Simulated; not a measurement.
Task: a calculation of the elastic constants of LaN, space group P4/nmm, with the program's Python interface. Give the script and its output. Settings (first run): PBE, PAW, the default cutoff (420 eV here), 4×4×5 k-points, fixed occupations.

```cif
data_structure
_symmetry_space_group_name_H-M 'P 1'
_symmetry_Int_Tables_number 1
_cell_length_a 4.4585
_cell_length_b 4.4585
_cell_length_c 3.7561
_cell_angle_alpha 90.000
_cell_angle_beta 90.000
_cell_angle_gamma 90.000
_cell_volume 74.66
loop_
_atom_site_label
_atom_site_type_symbol
_atom_site_fract_x
_atom_site_fract_y
_atom_site_fract_z
_atom_site_occupancy
La1 La 0.50000 0.00000 0.26149 1
La2 La 0.00000 0.50000 0.73851 1
N1 N 0.50000 0.50000 0.00000 1
N2 N 0.00000 0.00000 0.00000 1
```

Script `run_elastic.py`:
```python
"""Stiffness tensor and moduli of LaN."""

from dataclasses import replace

import dft as az
import numpy as np


def main() -> None:
    lattice = az.Lattice.of(
        [4.4585, 0.0, 0.0],
        [0.0, 4.4585, 0.0],
        [0.0, 0.0, 3.7561],
    )
    sites = [
        ("La", [0.5, 0.0, 0.2615]),
        ("La", [0.0, 0.5, 0.7385]),
        ("N", [0.5, 0.5, 0.0]),
        ("N", [0.0, 0.0, 0.0]),
    ]
    lan = az.Crystal(lattice=lattice)
    for symbol, position in sites:
        lan = lan.atom(symbol, position)

    base = (
        lan.calculation()
        .pseudopotentials("paw")
        .kpoints(4, 4, 5)
        .occupations("fixed")
    )
    # relax, then strain
    rest = base.relax(cell=True).run(threads=1, pin="off").lattice
    relaxed = az.Crystal(lattice=az.Lattice.of(rest.cell_ang))
    for site in rest.sites:
        relaxed = relaxed.atom(site.symbol, site.position_frac)
    base = replace(base, crystal=relaxed)
    print("relaxed volume {:.3f} A^3".format(abs(np.linalg.det(rest.cell_ang))))
    result = base.elastic("relaxed-ion", amplitude=0.003).run(threads=1, pin="off")
    elastic = result.elastic

    C = np.asarray(elastic.c_gpa)
    for i in range(6):
        for j in range(i, 6):
            if abs(C[i, j]) > 0.05:
                print(f"C{i + 1}{j + 1} = {C[i, j]:.1f} GPa")
    for name, value in elastic.moduli.to_plain().items():
        print(f"{name:14s} {value:9.3f}")
    print("smallest eigenvalue of C:", round(elastic.stability.min_eigenvalue_gpa, 1), "GPa; stable:", elastic.stability.stable)


if __name__ == "__main__":
    main()
```

Running `python run_elastic.py` prints:
```text
DeckWarning: basis.ecutwfc = 420 eV, auto-derived from the records' recommended cutoffs: set by La (normal level)
relaxed volume 74.791 A^3
C11 = 71.7 GPa
C12 = 170.7 GPa
C13 = 5.5 GPa
C22 = 71.7 GPa
C23 = 5.5 GPa
C33 = 55.0 GPa
C44 = 15.6 GPa
C55 = 15.6 GPa
C66 = 119.1 GPa
k_voigt_gpa       62.394
k_reuss_gpa       40.135
k_hill_gpa        51.264
g_voigt_gpa       31.154
g_reuss_gpa       34.502
g_hill_gpa        32.828
youngs_gpa        81.160
poisson            0.236
smallest eigenvalue of C: -99.1 GPa; stable: False
```
(Warnings from the package without file and line.)

What to keep in mind:
- No functional is typed, so the default, PBE, holds.
- The structure comes from a database of computed cells and needn't be a stable or known phase.
- The constants belong to the cell that was strained; where it wasn't relaxed first it may be under stress.
- Wall time of the script: 2 min on 1 thread of Intel(R) Xeon(R) 6975P-C (Granite Rapids), with other jobs on the host, peak memory 0.48 GiB.

(Lines on the test bed's own set-up are left out of the output.)
